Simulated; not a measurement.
# CoO: single point

What energy and properties does CoO have at the given structure? A script is to give a single point; the system is CoO.

Computed with the Python package of the program. Level of theory: DFT PBEsol+U, plane waves, PAW.

**1. The system**

Symmetry: P1, No. 1, triclinic system. Conventional cell: a = 2.968 Å, b = 2.998 Å, c = 3.007 Å, α = 60.48°, β = 60.64°, γ = 60.38°. Co (site symmetry 1) is surrounded by 6 O at 1.98 to 2.27 Å. O (site symmetry 1) is surrounded by 6 Co at 1.98 to 2.27 Å.

The script holds or builds the structure itself.

**2. Script**

Contents of scf_coo.py:

```python
"""Single point of CoO with displaced atoms."""

from dataclasses import dataclass

import dft as az
from pymatgen.core import Structure


@dataclass(frozen=True)
class RunConfig:
    ecut: int = 260
    filling: str = "tetrahedron"
    tolerance: float = 1e-08
    max_scf: int = 60


cfg = RunConfig()

lattice = az.Lattice.of(
    [1.52792, 0.86956, 2.44006],
    [-1.4886, 0.85536, 2.42086],
    [0.00737, -1.74471, 2.43751],
)
sites = [
    ("Co", [0.9639, 0.0104, 0.06342]),
    ("O", [0.47278, 0.46371, 0.54079]),
]
structure = az.Crystal(lattice=lattice)
for symbol, position in sites:
    structure = structure.atom(symbol, position)
structure = structure.moments(Co=3.2)

# settings of the run
base = (
    structure.calculation()
    .functional(az.Functional.PBESOL)
    .basis(cfg.ecut)  # a bare number is in eV
    .kpoints(4, center="monkhorst-pack")
    .occupations(cfg.filling)  # tetrahedron integration, no width
    .spin("collinear")  # spin-polarised run
    .hubbard("Co", "d", u_eff=6.0)  # on-site correction of the localised shell
    .initial_density(normalization="cell")
    .scf(tolerance=cfg.tolerance, max_iterations=cfg.max_scf, algorithm="density_mixing")
    .band_table()  # levels at the mesh points
    .xc_energy_on_converged_density(["lda", "blyp", "pbesol"])
)
planned = base.session().plan(threads=1)
facts = planned.describe()
print("plan:", facts["n_bands"], "bands,", len(facts["kpoints_frac"]), "k-points, plane waves", facts["n_pw_range"], "grid", facts["fft_dense"])
out = planned.execute()
data = out.report

print("%-22s %14.5f eV" % ("F = E - TS", data["free_energy_ev"]))
print("%-22s %14.5f eV" % ("E", data["internal_energy_ev"]))
print("%-22s %14.5f eV" % ("Harris-Foulkes", data["harris_foulkes_ev"]))
print("%-22s %14.5f eV" % ("Fermi level", data["fermi_energy_ev"]))

print(f"net moment {data['magnetization_mub']:.3f} muB, absolute {data['absolute_magnetization_mub']:.3f} muB")
for index, (site, m) in enumerate(zip(out.lattice.sites, data["site_moments_mub"])):
    print(f"  {index:2d} {site.symbol:2s} {m:7.3f}")

final = Structure(out.lattice.cell_ang, [s.symbol for s in out.lattice.sites], [s.position_frac for s in out.lattice.sites])
# count neighbours out to a fixed multiple of the shortest distance
for index, (site, neighbours) in enumerate(zip(final, final.get_all_neighbors(5.5))):
    first = min(n.nn_distance for n in neighbours)
    shell = [n for n in neighbours if n.nn_distance < 1.1 * first]
    mean = sum(n.nn_distance for n in shell) / len(shell)
    print(f"atom {index} {site.specie.symbol}: {len(shell)} neighbours within 1.1 of the shortest distance, mean {mean:.3f} A")

gap = None if "band_edges_ev" not in data else data["band_edges_ev"][1] - data["band_edges_ev"][0]
print("gap on the k mesh:", "withheld (metal, or smearing too wide to tell)" if gap is None else f"{gap:.3f} eV")
print("lowest empty less highest filled band, by band count:", round(data["gap_by_band_count_ev"], 3), "eV")

print("other functionals on this density (not self-consistent, eV)")
for entry in data.get("xc_energy_on_converged_density", []):
    print(entry["functional"], {k: round(v, 3) for k, v in entry.items() if isinstance(v, float)})

print("Hubbard energy {:.4f} eV".format(data["components"]["e_hubbard"]))
print(sorted(data["hubbard"]))
```

**3. The calls as engine input**

The engine receives this input:

```yaml
crystal:
  lattice:
    - [1.52792, 0.86956, 2.44006]
    - [-1.4886, 0.85536, 2.42086]
    - [0.00737, -1.74471, 2.43751]
  atoms:
    - { symbol: Co, position: [0.9639, 0.0104, 0.06342] }
    - { symbol: O, position: [0.47278, 0.46371, 0.54079] }
basis:
  ecutwfc: 260.0
kpoints:
  mp_grid:
    grid: [4, 4, 4]
    shift: [0.5, 0.5, 0.5]
hamiltonian:
  xc: pbesol
  hubbard:
    - { species: Co, l: d, u_eff: 6.0 }
magnetization:
  spin_polarized: true
  per_species:
    Co: 3.2
scf:
  max_iter: 60
  algorithm: density_mixing
  convergence:
    dr2_threshold: 1.0e-08
  occupations:
    method: tetrahedron
  initial_density:
    normalization: cell
output:
  xc_energy_on_converged_density: [lda, blyp, pbesol]
  eigenvalues: true
```

**4. Running it**

Started as:

```sh
$ python scf_coo.py
```

The program printed:

```text
DeckWarning: basis.ecutwfc = 260 eV is below the records' recommended 420 eV, and the density's cutoff is lower with it unless basis.ecutrho_ratio is high enough to keep the records' density cutoff: compare with a run at a higher cutoff
DeckWarning: basis.ecutrho_ratio 4 (ecutrho = 1040 eV, dense FFT grid 16×16×16): the grid does not resolve the core-correction charge of O (measure 0.09 e/Å^2.5); warned from 0.08. The energy and each atom's force then go with where the atoms sit on the grid: on a 12-atom cubic HfO2 cell under PBE a rigid shift of all [...]
plan: 19 bands, 32 k-points, plane waves [172, 187] grid [16, 16, 16]
F = E - TS                -5646.69078 eV
E                         -5646.69078 eV
Harris-Foulkes            -5646.69078 eV
Fermi level                  12.81651 eV
net moment 3.000 muB, absolute 3.010 muB
   0 Co   2.566
   1 O    0.191
atom 0 Co: 4 neighbours within 1.1 of the shortest distance, mean 2.074 A
atom 1 O: 4 neighbours within 1.1 of the shortest distance, mean 2.074 A
gap on the k mesh: 2.661 eV
lowest empty less highest filled band, by band count: 2.661 eV
other functionals on this density (not self-consistent, eV)
lda {'e_xc_with_core_ev': -1778.534, 'free_energy_ev': -5610.344}
blyp {'e_xc_with_core_ev': -1864.957, 'free_energy_ev': -5696.804}
pbesol {'e_xc_with_core_ev': -1814.863, 'free_energy_ev': -5646.691}
Hubbard energy 0.8216 eV
['double_counting', 'dudarev_slope', 'lowdin_gram_lambda_min', 'n_bare', 'n_eig', 'n_mat', 'n_scf']
```

(Warnings from the package without file and line, shortened.)

Wall time 8.6 s (1 thread of Arm Neoverse V2, shared host); peak memory 0.36 GiB.

**5. The run's own record**

From the engine's report, whether the script printed it or not:

```
             item        value
SCF cycles in all           58
  k-points solved           32
      plane waves          169
            bands           19
valence electrons           23
 free energy (eV)  -5646.69078
 Fermi level (eV)       12.817
```

**6. Results**

| quantity | value |
| --- | --- |
| gap on the k mesh (as printed) | 2.661 eV |

In words: The run has a cutoff far under the recommended one, so its numbers aren't properties of the system. Caveats:
- The cutoff lies under the one recommended for these potentials.
- U, its shell and the double counting are chosen to explore, and aren't derived for this compound.
- The k-point mesh is coarse, and energy and stress weren't tested for convergence.
- An absolute Fermi energy rests on an arbitrary zero of the periodic potential and has no direct meaning.
- This mesh misses the zone centre, where many direct gaps lie, so the gap can be several times too large.
- With one magnetic atom the cell can hold only ferromagnetic order.
- The cell is a database structure, distorted on purpose.
- Gaps and levels are Kohn-Sham values on a finite set of k-points. The atoms and cell were moved off the listed structure at random before the run.
